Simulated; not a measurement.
# Be: stress in a strained cell

Aim: deform Be (equal xx and yy strain of -2 %) and compute stress, forces and field gradients with LAPW, PAW and all-electron datasets made for the crystal.

Computed with an electronic-structure code (DFT PBE, scalar-relativistic, unless a step's input says otherwise).

### 1 The starting structure

The structure is tetragonal, space group P4_2/mnm (No. 136). Conventional cell: a = 3.747 Å, b = 3.747 Å, c = 2.281 Å, α = 90.00°, β = 90.00°, γ = 90.00°. Around Be (site symmetry m2m) lie 11 Be at 2.15 to 2.28 Å.

As a file:

```xyz
4
Lattice="3.7468 0.0000 0.0000 0.0000 3.7468 0.0000 0.0000 0.0000 2.2813" Properties=species:S:1:pos:R:3 pbc="T T T"
Be    1.1143    1.1143    0.0000
Be    2.6325    2.6325    0.0000
Be    0.7591    2.9877    1.1406
Be    2.9877    0.7591    1.1406
```

Atoms are numbered in the order of the input: Be1, Be2, Be3, Be4.

### 2 After the deformation

Space group P4_2/mnm before, P4_2/mnm after.

### 3 LAPW, all electrons

The input, input.yaml:

```yaml
crystal:
  lattice:
    - [3.67187772, 0.0, 0.0]
    - [0.0, 3.67187772, 0.0]
    - [0.0, 0.0, 2.28128]
  atoms:
    - { symbol: Be, position: [0.297408, 0.297408, 0.0] }
    - { symbol: Be, position: [0.702592, 0.702592, 0.0] }
    - { symbol: Be, position: [0.202592, 0.797408, 0.5] }
    - { symbol: Be, position: [0.797408, 0.202592, 0.5] }
kpoints:
  mp_grid: { grid: [9, 9, 14] }
  band_path:
    path:
      - [0.0, 0.0, 0.0]
      - [0.0, 0.5, 0.0]
      - [0.5, 0.5, 0.0]
      - [0.0, 0.0, 0.0]
      - [0.0, 0.0, 0.5]
      - [0.0, 0.5, 0.5]
      - [0.5, 0.5, 0.5]
      - [0.0, 0.0, 0.5]
      - [0.0, 0.5, 0.0]
    npoints: 5
scf:
  occupations: { method: fermi_dirac, width: 0.05 }
hamiltonian:
  xc: pbe
  pseudopotentials: { kind: all_electron, lapw: { basis_error: 0.001 } }
output:
  forces: true
  stress: true
  eigenvalues: true
```

Command:

```sh
$ dft run input.yaml --threads 1 --pin off --max-ram 6144MiB --backend cpu --events-out ev --progress --plain --runs-dir out
```

The log of the run (excerpt; [...] marks lines left out):

```text
LAPW: plane waves up to 6.651 Å⁻¹, error target 1.0e-3 eV per atom; small_component_spin mean_spin; Be in spheres of 1.052 Å, 4 of its electrons in bands, Dirac shells []
[...]
Pseudopotentials: kind: all_electron
Pseudopotential: Be, LAPW, valence charge 4, Koelling and Harmon's equation, gaussian nucleus
Functional definition: PBE
[...]
Crystal: 4 atoms, lattice volume = 30.758 Å³
Basis set: ecut = 168.52964574741915 eV, 145 PW (Γ), exchange–correlation at level 2
Bands: 12, of which v1, the nominal top of the filled ones, is band 8 counted from 1 (7 counted from 0)
Symmetry: 16 space group operations
Space group: P42/mnm (ITA 136), of the structure as read, at distance tolerance 3.1e-5 Å
k-points: 120 of 1134
[...]
SCF iter   1: F=—  HF=-1607.450396 eV  |F-HF|=—  |Δ(HF+E_count)|=         —  Δρ=1.56e-2  dr2=7.35e-2  ethr=4.60e-4  ⟨swp⟩=2.7  Hψ=13256  notcnv=0
[...]
the basis was enlarged: its passes take 84.0 KiB over the memory plan, 1 of 1 planned eigensolver slots
SCF iter   5: F=-1607.407580 eV  HF=-1607.407580 eV  |F-HF|=5.83e-10  |Δ(HF+E_count)|=   6.57e-8  Δρ=2.00e-6  dr2=7.48e-10  ethr=1.18e-8  ⟨swp⟩=2.0  Hψ=3373  notcnv=0
[...]
NSCF: frozen V_eff on 41 k-points
SCF converged after 5 iterations
Free energy (F): -1607.407580 eV
[...]
E sigma→0 (E₀):  -1607.405942 eV
Entropy (-TS):   -0.003275 eV (-0.819 meV/atom)
Fermi energy:    8.745515 eV
[...]
--- Forces (eV/Å), atoms counted from 1 ---
  atom   1  Be    -0.07691038    -0.07691038     0.00000000
  atom   2  Be     0.07691038     0.07691038     0.00000000
  atom   3  Be     0.07691038    -0.07691038     0.00000000
  atom   4  Be    -0.07691038     0.07691038     0.00000000
[...]
--- Stress (GPa, compression-positive) ---
        6.413453       0.000000       0.000000
        0.000000       6.413453       0.000000
        0.000000       0.000000       2.124101
  P = ⅓ Tr σ = 4.9837 GPa (49.837 kbar)
--- Band table (eV; the first three rows and the last of 120) ---
  k-point 0: bands = ["-91.1108", "-91.0808", "-91.0808", "-91.0694", "-2.6090", "3.7447", "4.3128", "7.9440", "7.9440", "14.0380", "14.0380", "16.5120"]
[...]
```

Run time: 4.4 s. Hardware: 1 thread of Intel Xeon 6975P-C (Granite Rapids), shared host; peak memory 0.29 GiB.

Read from it: pressure 4.98 GPa; no gap; largest force 0.109 eV/Å.

### 4 Frozen-core PAW

The input, input.yaml:

```yaml
crystal:
  lattice:
    - [3.67187772, 0.0, 0.0]
    - [0.0, 3.67187772, 0.0]
    - [0.0, 0.0, 2.28128]
  atoms:
    - { symbol: Be, position: [0.297408, 0.297408, 0.0] }
    - { symbol: Be, position: [0.702592, 0.702592, 0.0] }
    - { symbol: Be, position: [0.202592, 0.797408, 0.5] }
    - { symbol: Be, position: [0.797408, 0.202592, 0.5] }
kpoints:
  mp_grid: { grid: [9, 9, 14] }
scf:
  occupations: { method: fermi_dirac, width: 0.05 }
hamiltonian:
  xc: pbe
  pseudopotentials: { kind: paw }
output:
  forces: true
  stress: true
  eigenvalues: true
  efg: { contact_densities: true }
```

Command:

```sh
$ dft run input.yaml --threads 1 --pin off --max-ram 6144MiB --backend cpu --events-out ev --progress --plain --runs-dir out
```

The log of the run (excerpt; [...] marks lines left out):

```text
[...]
Pseudopotentials: kind: paw
Pseudopotential: Be, paw, valence charge 2, recommended cutoff 420 eV (normal)
Functional definition: PBE
[...]
Crystal: 4 atoms, lattice volume = 30.758 Å³
Basis set: ecut = 420 eV, 607 PW (Γ), exchange–correlation on 50×50×32 points (8 copies of the dense FFT grid, shifted against one another)
Bands: 8, of which v1, the nominal top of the filled ones, is band 4 counted from 1 (3 counted from 0)
Symmetry: 16 space group operations
Space group: P42/mnm (ITA 136), of the structure as read, at distance tolerance 3.1e-5 Å
k-points: 120 of 1134
[...]
SCF iter   1: F=—  HF=-370.815487 eV  |F-HF|=—  |Δ(HF+E_count)|=         —  Δρ=1.58e-3  dr2=4.87e-4  ethr=1.77e-3  ⟨swp⟩=5.7  Hψ=7001  notcnv=0
[...]
        6.452006       0.000000       0.000000
        0.000000       6.452006       0.000000
        0.000000       0.000000       2.163375
  P = ⅓ Tr σ = 5.0225 GPa (50.225 kbar)
--- PAW observables at the nuclei: V_zz in 10²¹ V/m², potentials from the cell's mean, atoms counted from 1 ---
  atom   1  Be V_zz =    +0.134600   η = 0.6775   by run symmetry: allowed
            electrostatic potential = -243.013700 V   contact ρ = 238.604847 e/Å³
  atom   2  Be V_zz =    +0.134600   η = 0.6775   by run symmetry: allowed
            electrostatic potential = -243.013700 V   contact ρ = 238.604847 e/Å³
  atom   3  Be V_zz =    +0.134600   η = 0.6775   by run symmetry: allowed
            electrostatic potential = -243.013700 V   contact ρ = 238.604847 e/Å³
  atom   4  Be V_zz =    +0.134600   η = 0.6775   by run symmetry: allowed
            electrostatic potential = -243.013700 V   contact ρ = 238.604847 e/Å³
--- Band table (eV; the first three rows and the last of 120) ---
  k-point 0: bands = ["-3.1132", "3.2415", "3.8092", "7.4403", "7.4403", "13.5310", "13.5310", "16.0058"]
[...]
```

Wall time 1.1 s (1 thread of Intel Xeon 6975P-C (Granite Rapids), shared host); peak memory 0.34 GiB.

Result: pressure 5.02 GPa; no gap; largest force 0.109 eV/Å; Vzz Be1 0.13 (η = 0.68) (10²¹ V/m²).

### 5 Datasets made for this crystal

Changes to input.yaml since step 4:

```diff
@@ -16,3 +16,3 @@
   xc: pbe
-  pseudopotentials: { kind: paw }
+  pseudopotentials: { kind: all_electron, datasets: crystal }
 output:
```

Command:

```sh
$ dft run input.yaml --threads 1 --pin off --max-ram 6144MiB --backend cpu --events-out ev --progress --plain --runs-dir out
```

The log of the run (excerpt; [...] marks lines left out):

```text
[...]
band count auto-derived: 9 (N_el = 8.0; filled up to band 4; 8 by the electrons, moments and atoms)
[...]
Pseudopotentials: kind: all_electron
Pseudopotential: Be, paw, valence charge 2, recommended cutoff 240 eV (normal), Koelling and Harmon's equation, gaussian nucleus
Functional definition: PBE
[...]
Crystal: 4 atoms, lattice volume = 30.758 Å³
Basis set: ecut = 240 eV, 265 PW (Γ), exchange–correlation on 40×40×24 points (8 copies of the dense FFT grid, shifted against one another)
Bands: 9, of which v1, the nominal top of the filled ones, is band 4 counted from 1 (3 counted from 0)
Symmetry: 16 space group operations
Space group: P42/mnm (ITA 136), of the structure as read, at distance tolerance 3.1e-5 Å
k-points: 120 of 1134
[...]
SCF iter   1: F=—  HF=-1606.877545 eV  |F-HF|=—  |Δ(HF+E_count)|=         —  Δρ=2.52e-2  dr2=1.11e-1  ethr=1.38e-3  ⟨swp⟩=3.9  Hψ=7381  notcnv=1
[...]
        6.406868       0.000000       0.000000
        0.000000       6.406868       0.000000
        0.000000       0.000000       2.114524
  P = ⅓ Tr σ = 4.9761 GPa (49.761 kbar)
--- PAW observables at the nuclei: V_zz in 10²¹ V/m², potentials from the cell's mean, atoms counted from 1 ---
  atom   1  Be V_zz =    +0.138130   η = 0.6811   by run symmetry: allowed
            electrostatic potential = -243.001856 V   contact ρ = 238.636627 e/Å³
  atom   2  Be V_zz =    +0.138130   η = 0.6811   by run symmetry: allowed
            electrostatic potential = -243.001856 V   contact ρ = 238.636627 e/Å³
  atom   3  Be V_zz =    +0.138130   η = 0.6811   by run symmetry: allowed
            electrostatic potential = -243.001856 V   contact ρ = 238.636627 e/Å³
  atom   4  Be V_zz =    +0.138130   η = 0.6811   by run symmetry: allowed
            electrostatic potential = -243.001856 V   contact ρ = 238.636627 e/Å³
--- Band table (eV; the first three rows and the last of 120) ---
  k-point 0: bands = ["-2.6090", "3.7446", "4.3125", "7.9438", "7.9438", "14.0377", "14.0377"]
[...]
```

It took 2.9 s on 1 thread of Intel Xeon 6975P-C (Granite Rapids), shared host; peak memory 0.35 GiB.

This run gives: pressure 4.98 GPa; no gap; largest force 0.109 eV/Å; Vzz Be1 0.14 (η = 0.68) (10²¹ V/m²).

### 6 Stress and forces compared

Stress (GPa, compression positive):

| method | xx | yy | zz | yz | xz | xy |
| --- | --- | --- | --- | --- | --- | --- |
| LAPW | 6.41 | 6.41 | 2.12 | 0.00 | 0.00 | 0.00 |
| PAW | 6.45 | 6.45 | 2.16 | 0.00 | 0.00 | 0.00 |
| crystal datasets | 6.41 | 6.41 | 2.11 | 0.00 | 0.00 | 0.00 |

Forces (eV/Å):

| atom | LAPW x | LAPW y | LAPW z | PAW x | PAW y | PAW z | crystal datasets x | crystal datasets y | crystal datasets z |
| --- | --- | --- | --- | --- | --- | --- | --- | --- | --- |
| Be1 | -0.077 | -0.077 | 0.000 | -0.077 | -0.077 | 0.000 | -0.077 | -0.077 | 0.000 |
| Be2 | 0.077 | 0.077 | 0.000 | 0.077 | 0.077 | 0.000 | 0.077 | 0.077 | 0.000 |
| Be3 | 0.077 | -0.077 | 0.000 | 0.077 | -0.077 | 0.000 | 0.077 | -0.077 | 0.000 |
| Be4 | -0.077 | 0.077 | 0.000 | -0.077 | 0.077 | 0.000 | -0.077 | 0.077 | 0.000 |

| method | pressure (GPa) | largest force (eV/Å) | Vzz Be1 (10²¹ V/m²) | SCF cycles, all passes |
| --- | --- | --- | --- | --- |
| LAPW | 4.98 | 0.109 | – | 5 |
| PAW | 5.02 | 0.109 | 0.13 | 6 |
| crystal datasets | 4.98 | 0.109 | 0.14 | 5 |

### 7 Results

```
                                 quantity                                           value
                                 pressure  LAPW 4.98, PAW 5.02, crystal datasets 4.98 GPa
largest shear or deviatoric stress (LAPW)                                        2.86 GPa
```

**Reading.** The largest part of the stress beyond the pressure is 2.86 GPa in size, in the zz component; the atoms are carried along and not relaxed. No run of the undeformed cell stands beside it, so the pressure holds what the given cell had before the change. PAW: stress within 0.04 GPa of LAPW, forces within 1 meV/Å. Crystal datasets: stress within 0.01 GPa of LAPW, forces within 1 meV/Å.
